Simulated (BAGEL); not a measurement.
# SF6 (sulfur hexafluoride), step by step

We compute the energy (HF/cc-pVDZ), then a single-point energy (NEVPT2(2,2)/cc-pVDZ) of SF6 (sulfur hexafluoride). 

The calculation is run with BAGEL 1.2.2.

1 further run of the same task is left out (set aside as unsound or not needed).

**Experimental background.**

The fluorine K-edge absorption of SF₆ gas was measured by photoion yield, with the photon energy calibrated against the Kγ line of helium-like oxygen. The first resonance, a₁g, lies at 688.448 ± 0.06 eV [1]. Earlier measurements tabulated with it fall within about 0.6 eV on either side [1]. Further peaks follow at 692.082, 694.217 and 696.296 eV, each ± 0.06 eV [1], and a t₂g resonance at 699.446 eV [3]. The middle three are blends, so each maximum is better compared with a simulated band than with a single transition. The accompanying TDDFT spectrum was shifted to match the first resonance [3], and therefore does not test its absolute energy.

For F 1s ionisation, an earlier XPS value of 694.6 eV is quoted beside an edge energy about 2.4 eV higher from the calibrated work [1]. The XPS value is the closer to the usual figure of about 695 eV. If it holds, the 696.296 eV peak lies above the threshold.

Hard X-ray photoelectron spectra of the gas show states with two 1s holes and one electron promoted to an empty valence orbital. Relative to the neutral ground state, the fluorine peaks lie near 1478.5 and 1485.0 eV, and the sulphur peak near 5168.5 eV with a shoulder near 5171.0 eV, all ± 0.7 eV [4]. Relativity raises the sulphur energies appreciably, so a calculation must include it.

Potassium-ion energy loss in K + SF₆ collisions gives vertical electron affinities of −2.77 ± 0.14 and −6.33 ± 0.10 eV from fitted peaks [2]. The second is related to a dissociative attachment resonance near 5.4 eV that yields F⁻, a mismatch of 0.9 eV being considered acceptable [2].

A weak feature at lower energy loss gives 0.95 ± 0.11 eV, attributed to intact SF₆⁻ and found to agree with earlier adiabatic affinities [2]. Its reading as a vertical affinity is doubtful, because the S–F bonds lengthen markedly on attachment. An earlier adiabatic value of 0.32 ± 0.15 eV at 0 K, also quoted there [2], is far below the usual value of about 1.0 eV.

Sources

[1] "A new benchmark of soft X-ray transition energies of Ne, CO2, and SF6: paving a pathway towards ppm accuracy" (2022, doi:10.1140/epjd/s10053-022-00355-0)
[2] "SF6 Negative Ion Formation in Charge Transfer Experiments" (2024, doi:10.3390/molecules29174118)
[3] "A new benchmark of soft X-ray transition energies of Ne, CO$_2$, and SF$_6$: paving a pathway towards ppm accuracy" (2022, arXiv:2203.03725)
[4] "Cationic double K-hole pre-edge states of CS2 and SF6" (2017, doi:10.1038/s41598-017-13607-6)

The runs below aren't set against these values.

## 1. Starting point

SF6: 7 atoms, total charge 0, spin state singlet. As SMILES, `FS(F)(F)(F)(F)F`. The shape is that of a PBE0-D4/def2-TZVP optimisation.

Bond lengths: F1–S2 1.565 Å, S2–F3 1.565 Å, S2–F4 1.565 Å, S2–F5 1.565 Å, S2–F6 1.565 Å, S2–F7 1.565 Å. Some angles: F1–S2–F3 90.0°, F1–S2–F4 90.0°, F1–S2–F5 180.0°, F1–S2–F6 90.0°, F1–S2–F7 90.0°, F3–S2–F4 180.0°, F3–S2–F5 90.0°, F3–S2–F6 90.0°, F3–S2–F7 90.0°, F4–S2–F5 90.0°.

## 2. A single-point energy at HF/cc-pVDZ (density fitting with svp-jkfit) (run 1)

hf.json reads:

```json
{ "bagel" : [

{
  "title" : "molecule",
  "basis" : "cc-pvdz.json",
  "df_basis" : "svp-jkfit",
  "angstrom" : "true",
  "geometry" : [
    { "atom" : "F", "xyz" : [   -0.566045,   -1.308402,    0.646146 ] },
    { "atom" : "S", "xyz" : [   -0.000005,   -0.000012,    0.000006 ] },
    { "atom" : "F", "xyz" : [    1.164635,    0.012518,    1.045596 ] },
    { "atom" : "F", "xyz" : [   -1.164605,   -0.012562,   -1.045634 ] },
    { "atom" : "F", "xyz" : [    0.565990,    1.308430,   -0.646120 ] },
    { "atom" : "F", "xyz" : [   -0.879265,    0.858868,    0.969046 ] },
    { "atom" : "F", "xyz" : [    0.879255,   -0.858912,   -0.969004 ] }
  ]
},
{
  "title" : "hf",
  "charge" : 0
},
{
  "title" : "print",
  "file" : "orbitals.molden",
  "orbitals" : "true"
}

]}
```

The basis set cc-pVDZ is read from a file made from the Basis Set Exchange's data (not shown).

Launch:

```sh
$ BAGEL_NUM_THREADS=1 BAGEL hf.json > hf.out
```

The log of the run:

```text
* using 1 threads per process

  ===============================================================
  ===============================================================

  *** Geometry ***

  { "atom" : "F", "xyz" : [     -1.069670,     -2.472521,      1.221039 ] },
  { "atom" : "S", "xyz" : [     -0.000009,     -0.000023,      0.000011 ] },
  { "atom" : "F", "xyz" : [      2.200841,      0.023656,      1.975890 ] },
  { "atom" : "F", "xyz" : [     -2.200784,     -0.023739,     -1.975962 ] },
  { "atom" : "F", "xyz" : [      1.069566,      2.472574,     -1.220990 ] },
  { "atom" : "F", "xyz" : [     -1.661570,      1.623025,      1.831232 ] },
  { "atom" : "F", "xyz" : [      1.661551,     -1.623108,     -1.831152 ] },

  Number of auxiliary basis functions:      590

  Since a DF basis is specified, we compute 2- and 3-index integrals:
    o Being stored without compression. Storage requirement is 0.049 GB

  Number of basis functions:      102
  Number of electrons      :       70

    * METHOD: MOLECULE                             0.29

  *** RHF ***

  === Nuclear Repulsion ===
   565.5632316224

      * DIIS with orbital gradients will be used.

  === RHF iteration (cc-pvdz.json) ===
      0       -993.45263734          0.02365128           0.14
      1       -993.78766653          0.01590529           0.13
      2       -994.00449024          0.00071338           0.13
      3       -994.00566323          0.00013615           0.14
      4       -994.00569990          0.00003712           0.22
      5       -994.00570289          0.00000731           0.15
      6       -994.00570300          0.00000158           0.13
      7       -994.00570300          0.00000016           0.13
      8       -994.00570300          0.00000005           0.13
      9       -994.00570300          0.00000001           0.13
    * SCF iteration converged.

    * Permanent dipole moment:
           (   -0.000004,     0.000028,    -0.000011) a.u.

    * METHOD: HF                                   1.62

    * METHOD: PRINT                                0.01

  ===============================================================
```

Run time: 2.3 s. Hardware: 1 thread of Intel Xeon 6975P-C (Granite Rapids), shared host; peak memory 0.18 GiB.

## 3. The energy at NEVPT2(2,2)/cc-pVDZ (density fitting with svp-jkfit) (run 2)

input.json reads:

```json
{ "bagel": [

{
  "title": "molecule",
  "basis": "cc-pvdz.json",
  "df_basis": "svp-jkfit",
  "angstrom": "true",
  "geometry": [
    { "atom": "F", "xyz": [   -0.566045,   -1.308402,    0.646146 ] },
    { "atom": "S", "xyz": [   -0.000005,   -0.000012,    0.000006 ] },
    { "atom": "F", "xyz": [    1.164635,    0.012518,    1.045596 ] },
    { "atom": "F", "xyz": [   -1.164605,   -0.012562,   -1.045634 ] },
    { "atom": "F", "xyz": [    0.565990,    1.308430,   -0.646120 ] },
    { "atom": "F", "xyz": [   -0.879265,    0.858868,    0.969046 ] },
    { "atom": "F", "xyz": [    0.879255,   -0.858912,   -0.969004 ] }
  ]
},
{
  "title": "hf"
},
{
  "title": "casscf",
  "nstate": 1,
  "nact": 2,
  "nclosed": 34,
  "active": [15, 37],
  "maxiter": 200,
  "natocc": "true"
},
{
  "title": "nevpt2",
  "nstate": 1,
  "nact": 2,
  "nclosed": 34,
  "active": [15, 37],
  "maxiter": 200,
  "natocc": "true",
  "ncore": 11
},
{
  "title": "print",
  "file": "orbitals.molden",
  "orbitals": "true"
}

]}
```

The basis set cc-pVDZ is read from a file made from the Basis Set Exchange's data (not shown).

Launch:

```sh
$ BAGEL_NUM_THREADS=1 BAGEL input.json > input.out
```

The log of the run:

```text
* using 1 threads per process

  ===============================================================
  ===============================================================

  *** Geometry ***

  { "atom" : "F", "xyz" : [     -1.069670,     -2.472521,      1.221039 ] },
  { "atom" : "S", "xyz" : [     -0.000009,     -0.000023,      0.000011 ] },
  { "atom" : "F", "xyz" : [      2.200841,      0.023656,      1.975890 ] },
  { "atom" : "F", "xyz" : [     -2.200784,     -0.023739,     -1.975962 ] },
  { "atom" : "F", "xyz" : [      1.069566,      2.472574,     -1.220990 ] },
  { "atom" : "F", "xyz" : [     -1.661570,      1.623025,      1.831232 ] },
  { "atom" : "F", "xyz" : [      1.661551,     -1.623108,     -1.831152 ] },

  Number of auxiliary basis functions:      590

  Since a DF basis is specified, we compute 2- and 3-index integrals:
    o Being stored without compression. Storage requirement is 0.049 GB

  Number of basis functions:      102
  Number of electrons      :       70

    * METHOD: MOLECULE                             0.27

  *** RHF ***

  === Nuclear Repulsion ===
   565.5632316224

      * DIIS with orbital gradients will be used.

  === RHF iteration (cc-pvdz.json) ===
      0       -993.45263734          0.02365128           0.13
      1       -993.78766653          0.01590529           0.13
      2       -994.00449024          0.00071338           0.13
      3       -994.00566323          0.00013615           0.13
      4       -994.00569990          0.00003712           0.22
      5       -994.00570289          0.00000731           0.14
      6       -994.00570300          0.00000158           0.13
      7       -994.00570300          0.00000016           0.14
      8       -994.00570300          0.00000005           0.13
      9       -994.00570300          0.00000001           0.16
    * SCF iteration converged.

    * Permanent dipole moment:
           (   -0.000004,     0.000028,    -0.000011) a.u.

    * METHOD: HF                                   1.63

  ---------------------------
      CASSCF calculation
  ---------------------------

    ==== Active orbitals : =====
         Orbital 15
         Orbital 37
    ============================

    * nstate   :      1
    * nclosed  :     34
    * nact     :      2
    * nvirt    :     66
  === CASSCF iteration (cc-pvdz.json) ===

    * Using the second-order algorithm

      0  0      -994.00611008     5.28e-05      0.05

      1  0      -994.00993774     2.03e-04      0.93

      2  0      -994.01191799     1.55e-04      1.00

      3  0      -994.01223979     7.86e-05      1.17

      4  0      -994.01225246     2.50e-05      0.96

      5  0      -994.01225267     6.11e-06      1.14

      6  0      -994.01225267     1.37e-06      1.40

      7  0      -994.01225267     3.01e-07      1.34

      8  0      -994.01225267     6.55e-08      1.18

      9  0      -994.01225267     1.42e-08      1.11

     10  0      -994.01225267     3.09e-09      1.17

    * Second-order optimization converged. *

     guess   0:   closed 1.                   open ..

  === FCI iteration ===

      0  0      -994.00566830     5.97e-02      0.00
      1  0      -994.01224329     1.67e-03      0.00
      2  0 *    -994.01225267     1.44e-15      0.00

     * ci vector, state   0, <S^2> = 0.0000
       2.     0.9984827776
       .2    -0.0550648964

    * METHOD: CASSCF                              11.82

    * freezing 11 orbitals

  === DF-NEVPT2 calculation ===

    * 3-index integral transformation done
    * assembly done

      NEVPT2 correlation energy:   -1.2851832163      0.44

          (+0)     -1.1095835980
          (+0)'    -0.0512064912
          (+1)     -0.0498904958
          (+1)'    -0.0000000000
          (+2)     -0.0032970616
          (-1)     -0.0664578728
          (-1)'     0.0000000000
          (-2)     -0.0047476969

      NEVPT2 total energy:       -995.2974358899

    * METHOD: NEVPT2                               0.81

    * METHOD: PRINT                                0.01

  ===============================================================
```

Run time: 15 s. Hardware: 1 thread of Intel Xeon 6975P-C (Granite Rapids), shared host; peak memory 0.21 GiB.

## 4. Summary of results

| quantity | value |
| --- | --- |
| run 1, HF/cc-pVDZ: total energy | -994.00570 Eh |
| run 1, HF/cc-pVDZ: dipole moment | 0.00 D |
| run 1, HF/cc-pVDZ: HOMO energy | -18.52 eV |
| run 1, HF/cc-pVDZ: LUMO energy | 3.86 eV |
| run 1, HF/cc-pVDZ: HOMO–LUMO gap | 22.38 eV |
| run 2, NEVPT2(2,2)/cc-pVDZ: total energy | -995.29744 Eh |
